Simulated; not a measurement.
**WGe (triplet): trial inputs and their diagnosis**

3 inputs are run for WGe (triplet) as typed; the log has to tell whether the result can be used and what must change.

Computed with an electronic-structure code, Gaussian basis. Level: the settings change from run to run.

12 further runs of the same task are left out: 6 for a known fault of the program, 1 that didn't finish, 5 set aside as unsound or not needed.

## Step 1: The system

The geometry is a PBE0/def2-TZVP stationary point (not a proven minimum) of the parent state, kept for this charge and spin. No spin-orbit coupling is included. Elements past krypton take def2 core potentials. The filled d shell of Ge may be among the frozen orbitals whatever the setting's name suggests; the logs give the count.

2 atoms, charge 0, spin multiplicity 3.

Atoms are counted from 1 here; the program's logs count them from 0.

Bond lengths: W1–Ge2 2.245 Å.

## Step 2: Try 1

The input, in.yaml:

```yaml
crystal:
  periodic: [false, false, false]
  atoms:
    - {symbol: W, position_ang: [0.000000, 0.000000, 0.000000]}
    - {symbol: Ge, position_ang: [0.000000, 0.000000, 2.245375]}
basis:
  gaussian: {orbitals: def2-SVP}
magnetization: {spin_polarized: false, initial_magnetization: 2}
correlation: {active_space: {ras: {orbitals: [4, 2, 40], electrons: 7, max_holes: 2, max_particles: 2}, fixed_orbitals: true}}
accuracy: high
output: {forces: true}
```

Command:

```console
$ dft run in.yaml --threads 1 --pin off --events-out ev --progress --plain --max-ram 2393MiB
```

Output:

```text
Functional definition: HF
  name "HF"
  cite "Fock, Z. Phys. 61, 126 (1930) doi:10.1007/BF01340294"
  parent pbe
  exchange = exact_x
  correlation = 0
1178 factors; integrals over basis functions are off by at most 4.1e-9 eV
mean field evaluation 1: about -58266.8199 eV, gradient 1.6e1 eV
mean field evaluation 2: about -58266.8800 eV, gradient 1.6e1 eV
mean field evaluation 4: about -58268.0621 eV, gradient 2.7e0 eV
mean field evaluation 8: about -58268.1942 eV, gradient 8.3e-1 eV
mean field evaluation 16: about -58268.2244 eV, gradient 1.1e-6 eV
mean field evaluation 32: about -58266.5360 eV, gradient 1.5e0 eV
mean field evaluation 64: about -58266.9369 eV, gradient 3.0e-5 eV
mean field evaluation 96: about -58264.2396 eV, gradient 2.3e1 eV
mean field evaluation 128: about -58268.2086 eV, gradient 1.5e0 eV
mean field evaluation 160: about -58266.9987 eV, gradient 1.4e0 eV
mean field evaluation 192: about -58267.8103 eV, gradient 8.8e-1 eV
mean field evaluation 224: about -58266.8788 eV, gradient 1.6e1 eV
mean field evaluation 256: about -58266.8275 eV, gradient 8.8e-1 eV
mean field evaluation 288: about -58268.1390 eV, gradient 8.6e-1 eV
mean field -58268.22437745 eV, -2141.3177502504 hartree, gradient 2.2e-8 eV, S^2 2.000000; 14 other end points of the search recorded, 0 dependent functions left out
reference -58268.22437745 eV, -2141.3177502504 hartree; 24, 22 occupied and 40, 42 virtual orbitals, 1178 factors
Error: 7 electrons in 46 orbitals form no window around the highest filled level of the reference
```

Wall time 12 s (1 thread of Arm Neoverse V2, shared host).

**Diagnosis.** The run stopped with an error. The electron count of the restricted space is wrong. Fix: count the correlated electrons again.

## Step 3: Try 2

The input, in.yaml:

```yaml
crystal:
  periodic: [false, false, false]
  atoms:
    - {symbol: W, position_ang: [0.000000, 0.000000, 0.000000]}
    - {symbol: Ge, position_ang: [0.000000, 0.000000, 2.245375]}
basis:
  gaussian: {orbitals: def2-SVPD}
magnetization: {spin_polarized: false, initial_magnetization: 2}
correlation: {method: fic_mrcisd_q, electrons: outside_noble_gas, active_space: {window: {electrons: 4, orbitals: 4}, states: [{multiplicity: 3, irrep: E1u, weights: [1]}]}}
```

The command is unchanged.

Output:

```text
Functional definition: HF
  name "HF"
  cite "Fock, Z. Phys. 61, 126 (1930) doi:10.1007/BF01340294"
  parent pbe
  exchange = exact_x
  correlation = 0
1183 factors; integrals over basis functions are off by at most 1.4e-7 eV
mean field evaluation 1: about -58266.8926 eV, gradient 1.6e1 eV
mean field evaluation 2: about -58266.8963 eV, gradient 1.6e1 eV
mean field evaluation 4: about -58268.1415 eV, gradient 2.8e0 eV
mean field evaluation 8: about -58268.3012 eV, gradient 3.0e-1 eV
mean field evaluation 16: about -58266.4229 eV, gradient 1.9e0 eV
mean field evaluation 32: about -58266.9186 eV, gradient 1.5e0 eV
mean field evaluation 64: about -58266.5096 eV, gradient 6.6e-1 eV
mean field evaluation 96: about -58266.8421 eV, gradient 2.7e0 eV
mean field evaluation 128: about -58267.9212 eV, gradient 5.8e-1 eV
mean field evaluation 160: about -58266.8821 eV, gradient 1.1e0 eV
mean field evaluation 192: about -58268.3012 eV, gradient 3.0e-1 eV
mean field -58268.30506027 eV, -2141.3207152893 hartree, gradient 6.6e-6 eV, S^2 2.000000; 15 other end points of the search recorded, 0 dependent functions left out
reference -58268.30506027 eV, -2141.3207152893 hartree; 24, 22 occupied and 49, 51 virtual orbitals, 1183 factors
Error: the irrep E1u is not accepted for these orbitals, which take A1, B1, B2, A2, or 1 to 4
```

It took 15 s on 1 thread of Arm Neoverse V2, shared host.

What is wrong: The run stopped with an error. The symmetry label isn't in the molecule's group. To mend it, name an irrep that the log lists.

## Step 4: Try 3

The input, in.yaml:

```yaml
crystal:
  periodic: [false, false, false]
  atoms:
    - {symbol: W, position_ang: [0.000000, 0.000000, 0.000000]}
    - {symbol: Ge, position_ang: [0.000000, 0.000000, 4.243085]}
basis:
  gaussian: {orbitals: def2-SVPD}
magnetization: {spin_polarized: true, initial_magnetization: 2}
correlation: {method: ccsd_t, electrons: outside_noble_gas, diis_vectors: 2}
```

The command is unchanged.

Output:

```text
Functional definition: HF
  name "HF"
  cite "Fock, Z. Phys. 61, 126 (1930) doi:10.1007/BF01340294"
  parent pbe
  exchange = exact_x
  correlation = 0
688 factors; integrals over basis functions are off by at most 3.1e-4 eV
mean field evaluation 1: about -58253.7435 eV, gradient 2.6e1 eV
mean field evaluation 2: about -58253.7569 eV, gradient 2.6e1 eV
mean field evaluation 4: about -58261.3301 eV, gradient 1.3e1 eV
mean field evaluation 8: about -58269.5870 eV, gradient 1.3e0 eV
mean field evaluation 16: about -58269.6461 eV, gradient 6.9e-2 eV
mean field evaluation 32: about -58269.6464 eV, gradient 3.6e-5 eV
mean field evaluation 64: about -58269.8791 eV, gradient 2.4e-2 eV
mean field evaluation 96: about -58269.5767 eV, gradient 1.2e0 eV
mean field evaluation 128: about -58269.6813 eV, gradient 4.7e-1 eV
mean field evaluation 160: about -58269.8703 eV, gradient 3.7e-1 eV
mean field evaluation 192: about -58269.8547 eV, gradient 1.7e0 eV
mean field evaluation 224: about -58269.7034 eV, gradient 5.5e-4 eV
mean field evaluation 256: about -58269.6768 eV, gradient 2.7e0 eV
mean field evaluation 288: about -58269.8140 eV, gradient 2.5e-1 eV
mean field evaluation 320: about -58269.6984 eV, gradient 7.7e-1 eV
mean field evaluation 352: about -58269.8784 eV, gradient 2.5e-1 eV
mean field evaluation 384: about -58269.6464 eV, gradient 1.5e-2 eV
mean field evaluation 416: about -58269.6507 eV, gradient 4.1e-1 eV
mean field evaluation 448: about -58269.8721 eV, gradient 3.8e-1 eV
mean field evaluation 480: about -58269.8772 eV, gradient 2.7e-1 eV
mean field evaluation 512: about -58269.7034 eV, gradient 1.2e-3 eV
mean field evaluation 544: about -58269.7328 eV, gradient 1.7e-6 eV
mean field evaluation 576: about -58269.7922 eV, gradient 2.1e-3 eV
mean field evaluation 608: about -58269.8629 eV, gradient 1.6e0 eV
mean field evaluation 640: about -58267.5008 eV, gradient 1.0e1 eV
mean field evaluation 672: about -58269.7835 eV, gradient 4.3e-1 eV
mean field evaluation 704: about -58269.8145 eV, gradient 1.2e0 eV
mean field evaluation 736: about -58269.8584 eV, gradient 1.3e-1 eV
mean field evaluation 768: about -58266.0015 eV, gradient 9.4e0 eV
mean field evaluation 800: about -58267.6895 eV, gradient 2.6e0 eV
mean field evaluation 832: about -58266.3276 eV, gradient 1.2e1 eV
mean field evaluation 864: about -58265.9456 eV, gradient 8.8e0 eV
mean field evaluation 896: about -58269.3698 eV, gradient 4.3e0 eV
mean field evaluation 928: about -58269.7701 eV, gradient 6.0e-2 eV
mean field evaluation 960: about -58269.7328 eV, gradient 9.7e-4 eV
mean field evaluation 992: about -58268.5801 eV, gradient 7.6e0 eV
mean field evaluation 1024: about -58269.6360 eV, gradient 5.5e-3 eV
mean field evaluation 1056: about -58269.6831 eV, gradient 2.0e-1 eV
mean field evaluation 1088: about -58269.6262 eV, gradient 5.2e-1 eV
mean field evaluation 1120: about -58267.6982 eV, gradient 2.4e-1 eV
mean field evaluation 1152: about -58268.2014 eV, gradient 1.4e-1 eV
mean field evaluation 1184: about -58267.8768 eV, gradient 9.0e-1 eV
mean field evaluation 1216: about -58267.9244 eV, gradient 3.4e-1 eV
mean field evaluation 1248: about -58267.9094 eV, gradient 3.4e-1 eV
mean field evaluation 1280: about -58268.7458 eV, gradient 7.4e-3 eV
mean field evaluation 1312: about -58267.7645 eV, gradient 2.6e0 eV
mean field evaluation 1344: about -58267.8750 eV, gradient 9.7e-1 eV
mean field evaluation 1376: about -58267.8882 eV, gradient 5.0e-1 eV
mean field evaluation 1408: about -58268.3838 eV, gradient 2.6e-3 eV
mean field evaluation 1440: about -58267.8750 eV, gradient 4.7e-2 eV
mean field evaluation 1472: about -58267.9517 eV, gradient 2.8e-4 eV
mean field evaluation 1504: about -58267.7319 eV, gradient 2.3e-1 eV
mean field evaluation 1536: about -58267.7985 eV, gradient 1.7e-1 eV
Error: SIGTERM received: run cancelled behind 1555 evaluations of the mean field
```

Run time: 79 s. Hardware: 1 thread of Arm Neoverse V2, shared host.

What is wrong: The run was cut at its time limit. The coordinates are scaled by the bohr-ångström factor. The shortest distance is 4.24 Å, against 2.25 Å in the geometry of step 1. Cure: restore the coordinates in ångström.

## Step 5: Summary

```tsv
try	level	ended	cause	time
1	CISD/def2-SVP	stopped by an error	the electron count of the restricted space is wrong	12 s
2	MRCISD+Q(4,4)/def2-SVPD	stopped by an error	the symmetry label isn't in the molecule's group	15 s
3	CCSD(T) on UHF/def2-SVPD	cut at its time limit	the coordinates are scaled by the bohr-ångström factor	79 s
```

2 stopped by an error, 1 cut at its time limit.
